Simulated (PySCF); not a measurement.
# From one method to the next for SiSe, part 2 of 3

PySCF 2.14.0; each run moves one setting of the base script, with the edits that it forces.

**3. 0.5*hf+0.5*b88,lyp (ROKS)**

Variant 1 changes functional: none (Hartree–Fock) → 0.5*hf+0.5*b88,lyp; SCF type: ROHF → ROKS; step after the SCF: casci → analyze.

File input.py:

```python
from pyscf import gto, dft

mol = gto.M(
    atom='Si 0 0 0; Se 0 0 2.23',
    basis='cc-pvdz',
    charge=0,
    spin=0,
    symmetry=True,
    verbose=4,
)
mf = dft.ROKS(mol, xc='0.5*hf+0.5*b88,lyp')
mf.kernel()
mf.analyze()
print('orbital energies (hartree):', mf.mo_energy[..., max(0, mol.nelec[1]-3):mol.nelec[0]+3].round(4))
```

The run is started by

```sh
$ OMP_NUM_THREADS=1 python input.py
```

Output:

```text
[... 30 set-up lines left out, the same as in an earlier log ...]
******** <class 'pyscf.dft.rks_symm.SymAdaptedROKS'> ********
method = SymAdaptedROKS
[... 13 set-up lines left out, the same as in an earlier log ...]
XC library pyscf.dft.libxc version 7.0.0
    S. Lehtola, C. Steigemann, M. J.T. Oliveira, and M. A.L. Marques.,  SoftwareX 7, 1–5 (2018)
XC functionals = 0.5*hf+0.5*b88,lyp
    A. D. Becke.,  Phys. Rev. A 38, 3098 (1988)
    C. Lee, W. Yang, and R. G. Parr.,  Phys. Rev. B 37, 785 (1988)
    B. Miehlich, A. Savin, H. Stoll, and H. Preuss.,  Chem. Phys. Lett. 157, 200 (1989)
radial grids:
    Treutler-Ahlrichs [JCP 102, 346 (1995); DOI:10.1063/1.469408] (M4) radial grids
[... 1 set-up line left out, the same as in an earlier log ...]
becke partition: Becke, JCP 88, 2547 (1988); DOI:10.1063/1.454033
pruning grids: <function nwchem_prune>
grids dens level: 3
symmetrized grids: True
atomic radii adjust function: <function treutler_atomic_radii_adjust>
small_rho_cutoff = 0
[... 3 set-up lines left out, the same as in an earlier log ...]
tot grids = 39608
init E= -2690.05627056732
HOMO (A1) = -0.276892504592637  LUMO (E1y) = -0.0892507493883539
cycle= 1 E= -2690.91002151778  delta_E= -0.854  |g|= 0.426  |ddm|= 0.891
HOMO (E1y) = -0.256331880429521  LUMO (E1y) = -0.0892901110437568
cycle= 2 E= -2690.39610595985  delta_E= 0.514  |g|=  1.2  |ddm|= 1.18
HOMO (E1y) = -0.286331324823384  LUMO (E1y) = -0.0766660226086247
cycle= 3 E= -2691.00390834339  delta_E= -0.608  |g|= 0.0527  |ddm|= 0.796
HOMO (E1y) = -0.295269298921441  LUMO (E1y) = -0.0698287021832728
cycle= 4 E= -2691.00499661669  delta_E= -0.00109  |g|= 0.0113  |ddm|= 0.0459
HOMO (E1y) = -0.297985601085108  LUMO (E1y) = -0.0694337335889561
cycle= 5 E= -2691.00506166713  delta_E= -6.51e-05  |g|= 0.00224  |ddm|= 0.00954
HOMO (E1y) = -0.297397579639619  LUMO (E1y) = -0.0689241810525988
cycle= 6 E= -2691.00506430585  delta_E= -2.64e-06  |g|= 0.00106  |ddm|= 0.00327
HOMO (E1y) = -0.29738581221516  LUMO (E1y) = -0.0690621172421642
cycle= 7 E= -2691.005064789  delta_E= -4.83e-07  |g|= 0.000398  |ddm|= 0.000992
HOMO (E1y) = -0.297353132268391  LUMO (E1y) = -0.0690929040266015
cycle= 8 E= -2691.00506486442  delta_E= -7.54e-08  |g|= 4.4e-05  |ddm|= 0.000476
HOMO (E1y) = -0.297348806083189  LUMO (E1y) = -0.069090370483553
cycle= 9 E= -2691.00506486573  delta_E= -1.31e-09  |g|= 9.16e-06  |ddm|= 9.87e-05
HOMO (E1y) = -0.297349667185443  LUMO (E1y) = -0.0690901325393927
cycle= 10 E= -2691.00506486577  delta_E= -3.91e-11  |g|= 5.04e-07  |ddm|= 7.91e-06
HOMO (E1y) = -0.297349572007358  LUMO (E1y) = -0.0690901873039277
Extra cycle  E= -2691.00506486577  delta_E= -4.55e-13  |g|= 7.37e-07  |ddm|= 8.36e-07
converged SCF energy = -2691.00506486577
**** SCF Summaries ****
Total Energy =                       -2691.005064865765689
Nuclear Repulsion Energy =             112.954418115659195
One-electron Energy =                -3969.928585648391618
Two-electron Energy =                 1165.969102666966592
Two-electron Coulomb Energy =         1273.919463187557312
DFT Exchange-Correlation Energy =     -107.950360520590664
Wave-function symmetry = Coov
occupancy for each irrep:     A1  E1x  E1y  E2x  E2y
double occ                    12    5    5    1    1
single occ                     0    0    0    0    0
**** MO energy ****
                          Roothaan           | alpha              | beta
MO #1   (A1  #1 ) energy= -456.573686586066  | -456.573686586065  | -456.573686586065  occ= 2
MO #2   (A1  #2 ) energy= -67.2315650396118  | -67.2315650396117  | -67.2315650396117  occ= 2
MO #3   (A1  #3 ) energy= -59.0764198984024  | -59.0764198984024  | -59.0764198984024  occ= 2
MO #4   (E1x #1 ) energy= -52.9575269855277  | -52.9575269855278  | -52.9575269855278  occ= 2
MO #5   (E1y #1 ) energy= -52.9575269855277  | -52.9575269855278  | -52.9575269855278  occ= 2
MO #6   (A1  #4 ) energy= -52.9574289439956  | -52.9574289439956  | -52.9574289439956  occ= 2
MO #7   (A1  #5 ) energy= -8.23795545725412  | -8.23795545725414  | -8.23795545725414  occ= 2
MO #8   (A1  #6 ) energy= -6.09899127680671  | -6.09899127680671  | -6.09899127680671  occ= 2
MO #9   (E1x #2 ) energy= -6.09804404256035  | -6.09804404256033  | -6.09804404256033  occ= 2
MO #10  (E1y #2 ) energy= -6.09804404256035  | -6.09804404256034  | -6.09804404256034  occ= 2
MO #11  (A1  #7 ) energy= -5.67931435840424  | -5.67931435840424  | -5.67931435840424  occ= 2
MO #12  (E1x #3 ) energy= -3.9412795961419   | -3.94127959614189  | -3.94127959614189  occ= 2
MO #13  (E1y #3 ) energy= -3.9412795961419   | -3.94127959614189  | -3.94127959614189  occ= 2
MO #14  (A1  #8 ) energy= -3.93718902355644  | -3.93718902355644  | -3.93718902355644  occ= 2
MO #15  (A1  #9 ) energy= -2.30938107196354  | -2.30938107196354  | -2.30938107196354  occ= 2
MO #16  (E1x #4 ) energy= -2.30844145759547  | -2.30844145759548  | -2.30844145759548  occ= 2
MO #17  (E1y #4 ) energy= -2.30844145759547  | -2.30844145759547  | -2.30844145759547  occ= 2
MO #18  (E2x #1 ) energy= -2.30758174615065  | -2.30758174615065  | -2.30758174615065  occ= 2
MO #19  (E2y #1 ) energy= -2.30758174615065  | -2.30758298423985  | -2.30758298423985  occ= 2
MO #20  (A1  #10) energy= -0.752692705067628 | -0.752692705067628 | -0.752692705067628 occ= 2
MO #21  (A1  #11) energy= -0.501881361161215 | -0.501881361161216 | -0.501881361161216 occ= 2
MO #22  (A1  #12) energy= -0.318206243858782 | -0.318206243858782 | -0.318206243858782 occ= 2
MO #23  (E1x #5 ) energy= -0.297349572007358 | -0.297349572007357 | -0.297349572007357 occ= 2
MO #24  (E1y #5 ) energy= -0.297349572007358 | -0.29734957200736  | -0.29734957200736  occ= 2
MO #25  (E1x #6 ) energy= -0.0690901873039277 | -0.0690901873039265 | -0.0690901873039265 occ= 0
MO #26  (E1y #6 ) energy= -0.0690901873039277 | -0.0690901873039279 | -0.0690901873039279 occ= 0
MO #27  (A1  #13) energy= 0.058290273005605  | 0.0582902730056122 | 0.0582902730056124 occ= 0
MO #28  (A1  #14) energy= 0.25724253372259   | 0.257242533722614  | 0.257242533722614  occ= 0
MO #29  (A1  #15) energy= 0.316447223170594  | 0.3164472231706    | 0.3164472231706    occ= 0
MO #30  (E1x #7 ) energy= 0.335339550401477  | 0.335339550401478  | 0.335339550401478  occ= 0
MO #31  (E1y #7 ) energy= 0.335339550401477  | 0.335339550401478  | 0.335339550401478  occ= 0
MO #32  (E1x #8 ) energy= 0.389919561526165  | 0.389919561526164  | 0.389919561526164  occ= 0
MO #33  (E1y #8 ) energy= 0.389919561526165  | 0.389919561526165  | 0.389919561526165  occ= 0
MO #34  (E2x #2 ) energy= 0.394721978717667  | 0.394721978717667  | 0.394721978717667  occ= 0
MO #35  (E2y #2 ) energy= 0.394721978717667  | 0.394721851640002  | 0.394721851640002  occ= 0
MO #36  (A1  #16) energy= 0.431773841288729  | 0.431773841288776  | 0.431773841288776  occ= 0
MO #37  (E1x #9 ) energy= 0.549857790094497  | 0.549857790094496  | 0.549857790094496  occ= 0
MO #38  (E1y #9 ) energy= 0.549857790094497  | 0.549857790094506  | 0.549857790094506  occ= 0
MO #39  (A1  #17) energy= 0.608371220630292  | 0.608371220630275  | 0.608371220630276  occ= 0
MO #40  (E2x #3 ) energy= 0.634021467129437  | 0.634021467129436  | 0.634021467129436  occ= 0
MO #41  (E2y #3 ) energy= 0.634021467129437  | 0.634021543967633  | 0.634021543967633  occ= 0
MO #42  (A1  #18) energy= 0.713205884667467  | 0.713205884667476  | 0.713205884667476  occ= 0
MO #43  (E1x #10) energy= 0.790893067845055  | 0.79089306784506   | 0.79089306784506   occ= 0
MO #44  (E1y #10) energy= 0.790893067845055  | 0.79089306784506   | 0.79089306784506   occ= 0
MO #45  (A1  #19) energy= 1.09930112955748   | 1.09930112955747   | 1.09930112955747   occ= 0
 ** Mulliken pop on meta-lowdin orthogonal AOs  **
 ** Mulliken pop  **
pop of  0 Si 1s           2.00000
pop of  0 Si 2s           1.99989
pop of  0 Si 3s           1.83141
pop of  0 Si 4s           0.00821
pop of  0 Si 2px          1.99994
pop of  0 Si 2py          1.99994
pop of  0 Si 2pz          1.99997
pop of  0 Si 3px          0.45797
pop of  0 Si 3py          0.45797
pop of  0 Si 3pz          0.93275
pop of  0 Si 4px          0.00003
pop of  0 Si 4py          0.00003
pop of  0 Si 4pz          0.00775
pop of  0 Si 3dxy         0.00000
pop of  0 Si 3dyz         0.00879
pop of  0 Si 3dz^2        0.01048
pop of  0 Si 3dxz         0.00879
pop of  0 Si 3dx2-y2      0.00000
pop of  1 Se 1s           2.00000
pop of  1 Se 2s           1.99998
pop of  1 Se 3s           1.99972
pop of  1 Se 4s           1.84757
pop of  1 Se 5s           0.00318
pop of  1 Se 2px          1.99999
pop of  1 Se 2py          1.99999
pop of  1 Se 2pz          1.99999
pop of  1 Se 3px          1.99992
pop of  1 Se 3py          1.99992
pop of  1 Se 3pz          1.99991
pop of  1 Se 4px          1.52912
pop of  1 Se 4py          1.52912
pop of  1 Se 4pz          1.34784
pop of  1 Se 5px          0.00006
pop of  1 Se 5py          0.00006
pop of  1 Se 5pz          0.00401
pop of  1 Se 3dxy         1.99999
pop of  1 Se 3dyz         1.99997
pop of  1 Se 3dz^2        1.99993
pop of  1 Se 3dxz         1.99997
pop of  1 Se 3dx2-y2      1.99999
pop of  1 Se 4dxy         0.00001
pop of  1 Se 4dyz         0.00420
pop of  1 Se 4dz^2        0.00741
pop of  1 Se 4dxz         0.00420
pop of  1 Se 4dx2-y2      0.00001
 ** Mulliken atomic charges  **
charge of    0Si =      0.27609
charge of    1Se =     -0.27609
Dipole moment(X, Y, Z, Debye):  0.00000,  0.00000, -2.28433
orbital energies (hartree): [-0.3182 -0.2973 -0.2973 -0.0691 -0.0691  0.0583]
```

Run time: 3 s. Hardware: 1 thread of Arm Neoverse V2, shared host; peak memory 0.19 GiB.

Outcome: E(SCF) = -2691.005065 Eh, 10 cycles, μ = 2.28 D.

**4. Stability test (UHF)**

Variant 2 changes step after the SCF: casci → stability; SCF type: ROHF → UHF; point-group symmetry: on → off.

File input.py:

```python
from pyscf import gto, scf

mol = gto.M(
    atom='Si 0 0 0; Se 0 0 2.23',
    basis='cc-pvdz',
    charge=0,
    spin=0,
    verbose=4,
)
mf = scf.UHF(mol)
mf.kernel()
mf.stability(internal=True, external=True)
mf.dip_moment()
print('orbital energies (hartree):', [e[max(0, n-3):n+3].round(4) for e, n in zip(mf.mo_energy, mol.nelec)])
```

The run is started by

```sh
$ OMP_NUM_THREADS=1 python input.py
```

Output:

```text
[... 7 set-up lines left out, the same as in an earlier log ...]
[INPUT] symmetry False subgroup None
[... 12 set-up lines left out, the same as in an earlier log ...]
******** <class 'pyscf.scf.uhf.UHF'> ********
method = UHF
[... 12 set-up lines left out, the same as in an earlier log ...]
number electrons alpha = 24  beta = 24
[... 1 set-up line left out, the same as in an earlier log ...]
init E= -2687.65268445897
[... the frontier-level lines of each cycle are left out ...]
cycle= 1 E= -2688.65676891792  delta_E=   -1  |g|= 0.294  |ddm|= 0.888
cycle= 2 E= -2688.66315031689  delta_E= -0.00638  |g|= 0.325  |ddm|= 0.763
cycle= 3 E= -2688.74754389451  delta_E= -0.0844  |g|= 0.0201  |ddm|= 0.353
cycle= 4 E= -2688.74820953289  delta_E= -0.000666  |g|= 0.00555  |ddm|= 0.0519
cycle= 5 E= -2688.74825675221  delta_E= -4.72e-05  |g|= 0.00202  |ddm|= 0.0124
cycle= 6 E= -2688.74826364023  delta_E= -6.89e-06  |g|= 0.000975  |ddm|= 0.00442
cycle= 7 E= -2688.74826622107  delta_E= -2.58e-06  |g|= 0.000239  |ddm|= 0.00364
cycle= 8 E= -2688.74826642975  delta_E= -2.09e-07  |g|= 3.42e-05  |ddm|= 0.00131
cycle= 9 E= -2688.74826643215  delta_E= -2.4e-09  |g|= 1.77e-05  |ddm|= 8.18e-05
cycle= 10 E= -2688.7482664334  delta_E= -1.25e-09  |g|= 9e-06  |ddm|= 7.35e-05
cycle= 11 E= -2688.74826643386  delta_E= -4.59e-10  |g|= 2.93e-06  |ddm|= 6.48e-05
Extra cycle  E= -2688.74826643388  delta_E= -2.64e-11  |g|= 2.54e-06  |ddm|= 6.08e-06
converged SCF energy = -2688.74826643388  <S^2> = 8.3223788e-06  2S+1 = 1.0000166
uhf_internal: lowest eigs of H = [-0.00204138  0.05658472  0.05945544]
<class 'pyscf.scf.uhf.UHF'> wavefunction has an internal instability
uhf_real2complex: lowest eigs of H = [0.07393271 0.07471581 0.112435  ]
<class 'pyscf.scf.uhf.UHF'> wavefunction is stable in the real -> complex stability analysis
uhf_external: lowest eigs of H = [-0.00102909  0.02833062  0.02972508]
<class 'pyscf.scf.uhf.UHF'> wavefunction has an UHF/UKS -> GHF/GKS instability
Dipole moment(X, Y, Z, Debye): -0.00000, -0.00000, -2.85140
orbital energies (hartree): [array([-0.372 , -0.3434, -0.3434,  0.0061,  0.0061,  0.141 ]), array([-0.372 , -0.3437, -0.3437,  0.0062,  0.0062,  0.141 ])]
```

It took 1.5 s on 1 thread of Arm Neoverse V2, shared host.

This run: E(SCF) = -2688.748266 Eh (no change), 11 cycles, μ = 2.85 D, internal unstable; real -> complex stable; UHF/UKS -> GHF/GKS unstable.

A lower solution of the same kind exists, so this energy is an upper bound.

(Continued in part 3 of 3.)
